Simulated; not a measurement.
**C3H7AlF2: reading failed and doubtful runs**

Aim: try 3 inputs for C3H7AlF2 as typed, read how each ends, and find what has to change.

Program: an electronic-structure code, Gaussian basis. Level of theory: the settings change from run to run. These are calculated values, not measurements.

### 1 The geometry

An earlier PBE0-D4 in a triple-zeta def2 set relaxation fixed the geometry.

SMILES `C[CH](C)[Al]([F])[F]`, 13 atoms, charge 0, spin multiplicity 1.

Atoms are counted from 1 here; the program's logs count them from 0.

Bond lengths: C1–C2 1.529 Å, C1–H7 1.096 Å, C1–H8 1.092 Å, C1–H9 1.094 Å, C2–C3 1.529 Å, C2–Al4 1.950 Å, C2–H10 1.101 Å, C3–H11 1.096 Å, C3–H12 1.094 Å, C3–H13 1.092 Å, Al4–F5 1.646 Å, Al4–F6 1.646 Å. Angles: C2–C1–H7 110.7°, C2–C1–H8 112.4°, C2–C1–H9 111.5°, H7–C1–H8 107.7°, H7–C1–H9 107.0°, H8–C1–H9 107.3°, C1–C2–C3 111.8°, C1–C2–Al4 112.7°, C1–C2–H10 107.5°, C3–C2–Al4 112.7°, C3–C2–H10 107.5°, Al4–C2–H10 104.1°, C2–C3–H11 110.7°, C2–C3–H12 111.5°, C2–C3–H13 112.4°, H11–C3–H12 107.0°, H11–C3–H13 107.7°, H12–C3–H13 107.3° and more.

As a file:

```xyz
13
C3H7AlF2
C    -0.44006   -0.80930   -1.15219
C     0.36418    0.02595   -0.15490
C     0.55537   -0.70455    1.17502
Al   -0.35502    1.82398    0.07093
F    -1.20262    2.57557   -1.12294
F    -0.12016    2.68646    1.45285
H     0.04920   -1.77283   -1.33362
H    -0.55613   -0.30902   -2.11634
H    -1.44413   -1.02718   -0.77589
H     1.36237    0.18966   -0.58939
H     1.05533   -1.66715    1.01966
H    -0.40320   -0.91706    1.65790
H     1.15535   -0.12922    1.88380
```

### 2 Input 1

Contents of in.yaml:

```yaml
crystal:
  periodic: [false, false, false]
  atoms:
    - {symbol: C, position_ang: [-0.440062, -0.809299, -1.152192]}
    - {symbol: C, position_ang: [0.364183, 0.025946, -0.154896]}
    - {symbol: C, position_ang: [0.555369, -0.704554, 1.175024]}
    - {symbol: Al, position_ang: [-0.355019, 1.823981, 0.070935]}
    - {symbol: F, position_ang: [-1.202620, 2.575569, -1.122942]}
    - {symbol: F, position_ang: [-0.120158, 2.686455, 1.452850]}
    - {symbol: H, position_ang: [0.049204, -1.772832, -1.333619]}
    - {symbol: H, position_ang: [-0.556129, -0.309018, -2.116343]}
    - {symbol: H, position_ang: [-1.444125, -1.027182, -0.775894]}
    - {symbol: H, position_ang: [1.362373, 0.189661, -0.589385]}
    - {symbol: H, position_ang: [1.055331, -1.667146, 1.019658]}
    - {symbol: H, position_ang: [-0.403196, -0.917058, 1.657900]}
    - {symbol: H, position_ang: [1.155351, -0.129224, 1.883804]}
basis:
  gaussian: {orbitals: x2c-TZVPPall}
total_charge: -3
magnetization: {spin_polarized: true, initial_magnetization: 1}
hamiltonian: {xc: {name: r2SCAN}}
```

Started as:

```console
$ dft run in.yaml --threads 4 --pin off --events-out ev --progress --plain --max-ram 11315MiB
```

The log of the run:

```text
Functional definition: r2SCAN
  name "r2SCAN"
  cite "Furness, Kaplan, Ning, Perdew & Sun, J. Phys. Chem. Lett. 11, 8208 (2020) doi:10.1021/acs.jpclett.0c02405"
  cite "Furness, Kaplan, Ning, Perdew & Sun, J. Phys. Chem. Lett. 11, 9248 (2020) doi:10.1021/acs.jpclett.0c03077"
  parent r2scan
  parameter k0 = 0.174
  parameter k1 = 0.065
  parameter a1 = 4.9479
  exchange = r2scan_x(k0 = k0, k1 = k1, a1 = a1)
  correlation = r2scan_c
1532 factors; their error is unknown
mean field evaluation 1: about -15241.0155 eV, gradient 6.2e1 eV
mean field evaluation 2: about -15126.5097 eV, gradient 1.6e2 eV
mean field evaluation 4: about -15257.9058 eV, gradient 2.1e1 eV
mean field evaluation 8: about -15261.4492 eV, gradient 6.1e-1 eV
mean field evaluation 16: about -15261.5654 eV, gradient 4.7e-1 eV
mean field evaluation 32: about -15226.4309 eV, gradient 8.2e1 eV
mean field evaluation 64: about -15261.5664 eV, gradient 9.5e-6 eV
mean field evaluation 96: about -15261.5664 eV, gradient 1.7e-5 eV
mean field evaluation 128: about -15261.5497 eV, gradient 4.7e-1 eV
mean field evaluation 160: about -15261.0345 eV, gradient 2.6e-1 eV
mean field -15261.56640701 eV, -560.8522207962 hartree, gradient 1.6e-5 eV, S^2 1.403323; 12 other end points of the search recorded, 0 dependent functions left out
reference -15261.56642518 eV, -560.8522214643 hartree; 30, 29 occupied and 265, 266 virtual orbitals, 1532 factors
Total energy: -15261.56642518 eV, -560.8522214643 hartree
Relativity: scalar
```

Wall time 89 s (4 threads of Arm Neoverse V2, shared host); peak memory 1.2 GiB.

What is wrong: It ended without an error, which proves nothing about the input. The charge is far from anything that the molecule holds. The typed spin has to follow the charge. It asks for charge -3; the species has 0. Its energy belongs to another ion. Fix: type the charge that the molecule really has.

### 3 Input 2

Contents of in.yaml:

```yaml
crystal:
  periodic: [false, false, false]
  atoms:
    - {symbol: C, position_ang: [-0.440062, -0.809299, -1.152192]}
    - {symbol: C, position_ang: [0.364183, 0.025946, -0.154896]}
    - {symbol: C, position_ang: [0.555369, -0.704554, 1.175024]}
    - {symbol: Al, position_ang: [-0.355019, 1.823981, 0.070935]}
    - {symbol: F, position_ang: [-1.202620, 2.575569, -1.122942]}
    - {symbol: F, position_ang: [-0.120158, 2.686455, 1.452850]}
    - {symbol: H, position_ang: [0.049204, -1.772832, -1.333619]}
    - {symbol: H, position_ang: [-1.444125, -0.727182, -0.725894]}
    - {symbol: H, position_ang: [-1.444125, -1.027182, -0.775894]}
    - {symbol: H, position_ang: [1.362373, 0.189661, -0.589385]}
    - {symbol: H, position_ang: [1.055331, -1.667146, 1.019658]}
    - {symbol: H, position_ang: [-0.403196, -0.917058, 1.657900]}
    - {symbol: H, position_ang: [1.155351, -0.129224, 1.883804]}
basis:
  gaussian: {orbitals: def2-TZVPD, fitting: {mean_field: cc-pVTZ-jkfit}}
magnetization: {spin_polarized: true, initial_magnetization: 2}
hamiltonian: {xc: {name: PBE0-DH}}
output: {forces: true}
```

Launched as before.

The log of the run, shortened:

```text
Functional definition: PBE0-DH
  name "PBE0-DH"
  cite "Brémond & Adamo, J. Chem. Phys. 135, 024106 (2011) doi:10.1063/1.3604569"
  cite "Perdew, Burke & Ernzerhof, Phys. Rev. Lett. 77, 3865 (1996) doi:10.1103/PhysRevLett.77.3865"
[...]
726 factors; integrals over basis functions are off by at most 8.4e-1 eV
[...]
mean field -15224.31979443 eV, -559.4834330307 hartree, gradient 6.2e-6 eV, S^2 2.007867; 0 other end points of the search recorded, 0 dependent functions left out
10 core orbitals not correlated: weight in the atoms' cores, before any rotation towards them, 1.000 or more for the frozen orbitals, at most 0.000 for the correlated occupied ones
reference -15224.31983971 eV, -559.4834346947 hartree; 19, 17 occupied and 268, 270 virtual orbitals, 726 factors
second order -35.44262417 eV of doubles, -0.00000000 eV of singles
[...]
Atom 3 at    -0.355019     1.823981     0.070935 Å, force    -1.943003    -0.063037     0.591974 eV/Å
Atom 4 at    -1.202620     2.575569    -1.122942 Å, force     0.509130     0.153769    -0.242467 eV/Å
Atom 5 at    -0.120158     2.686455     1.452850 Å, force     0.455354    -0.030846    -0.169858 eV/Å
Atom 6 at     0.049204    -1.772832    -1.333619 Å, force    -0.770240    -0.091837    -0.768644 eV/Å
Atom 7 at    -1.444125    -0.727182    -0.725894 Å, force    -4.121779   112.820335    20.455510 eV/Å
Atom 8 at    -1.444125    -1.027182    -0.775894 Å, force    -3.217341  -112.652716   -17.484816 eV/Å
Atom 9 at     1.362373     0.189661    -0.589385 Å, force    -0.315734    -0.328791    -0.282434 eV/Å
Atom 10 at     1.055331    -1.667146     1.019658 Å, force     0.000830     0.119432     0.013100 eV/Å
Atom 11 at    -0.403196    -0.917058     1.657900 Å, force     0.092550     0.117746    -0.055488 eV/Å
Atom 12 at     1.155351    -0.129224     1.883804 Å, force    -0.097994     0.087785    -0.242422 eV/Å
Dipole moment:     0.728312    -0.966345    -0.284560 e Å
```

It took 37 s on 4 threads of Arm Neoverse V2, shared host; peak memory 1.3 GiB.

Diagnosis: The run converged, but a converged run isn't a right one. One atom was put on top of another. The shortest distance is 0.30 Å (H8–H9), against 1.09 Å in the relaxed molecule. It also asks for charge 0 and multiplicity 3, another species or state than the molecule above. Its energy is no property of the relaxed molecule. Cure: restore the atom's position, and set charge and spin to those of the species named.

### 4 Input 3

Contents of in.yaml:

```yaml
crystal:
  periodic: [false, false, false]
  atoms:
    - {symbol: C, position_ang: [-0.831597, -1.529353, -2.177328]}
    - {symbol: C, position_ang: [0.688206, 0.049031, -0.292712]}
    - {symbol: C, position_ang: [1.049496, -1.331416, 2.220474]}
    - {symbol: Al, position_ang: [-0.670890, 3.446825, 0.134047]}
    - {symbol: F, position_ang: [-2.272624, 4.867122, -2.122054]}
    - {symbol: F, position_ang: [-0.227065, 5.076666, 2.745489]}
    - {symbol: H, position_ang: [0.092983, -3.350167, -2.520175]}
    - {symbol: H, position_ang: [-1.050932, -0.583959, -3.999311]}
    - {symbol: H, position_ang: [-2.729003, -1.941093, -1.466228]}
    - {symbol: H, position_ang: [2.574512, 0.358408, -1.113776]}
    - {symbol: H, position_ang: [1.994287, -3.150450, 1.926875]}
    - {symbol: H, position_ang: [-0.761930, -1.732988, 3.132978]}
    - {symbol: H, position_ang: [2.183298, -0.244198, 3.559876]}
basis:
  gaussian: {orbitals: def2-mTZVP}
hamiltonian: {xc: {name: B3LYP5}}
scf: {lower_state_search: off}
```

Same command.

The log of the run, shortened:

```text
Functional definition: B3LYP5
  name "B3LYP5"
  cite "Stephens, Devlin, Chabalowski & Frisch, J. Phys. Chem. 98, 11623 (1994) doi:10.1021/j100096a001"
  cite "Becke, Phys. Rev. A 38, 3098 (1988) doi:10.1103/PhysRevA.38.3098"
  cite "Lee, Yang & Parr, Phys. Rev. B 37, 785 (1988) doi:10.1103/PhysRevB.37.785"
  cite "Vosko, Wilk & Nusair, Can. J. Phys. 58, 1200 (1980) doi:10.1139/p80-159"
[...]
1394 factors; their error is unknown
[...]
mean field -15213.44288849 eV, -559.0837141100 hartree, gradient 2.6e-6 eV, S^2 0.000000; 0 other end points of the search recorded, 0 dependent functions left out
reference -15213.44333560 eV, -559.0837305411 hartree; 28, 28 occupied and 110, 110 virtual orbitals, 1394 factors
Total energy: -15213.44333560 eV, -559.0837305411 hartree
Checks for a lower state left out: stability, starts, cluster_reference, orbital_swaps, neighbouring_geometries, increment
```

Wall time 1.7 s (4 threads of Arm Neoverse V2, shared host); peak memory 0.5 GiB.

Diagnosis: The run converged, but a converged run isn't a right one. The coordinates are in bohr but typed as ångström. The shortest distance is 2.06 Å (C1–H8), against 1.09 Å in the relaxed molecule. Its energy is no property of the relaxed molecule. Fix: take the coordinates from the file in ångström.

### 5 How the tries ended

```tsv
input	level	ended	cause	time
1	r2SCAN/x2c-TZVPPall	converged	the charge is far from anything that the molecule holds	89 s
2	PBE0-DH/def2-TZVPD	converged	one atom was put on top of another	37 s
3	B3LYP5/def2-mTZVP	converged	the coordinates are in bohr but typed as ångström	1.7 s
```

**Reading.** 3 converged. The dangerous case is the input that converges on a wrong geometry, charge, spin, basis or grid: often only a look at the input shows it.
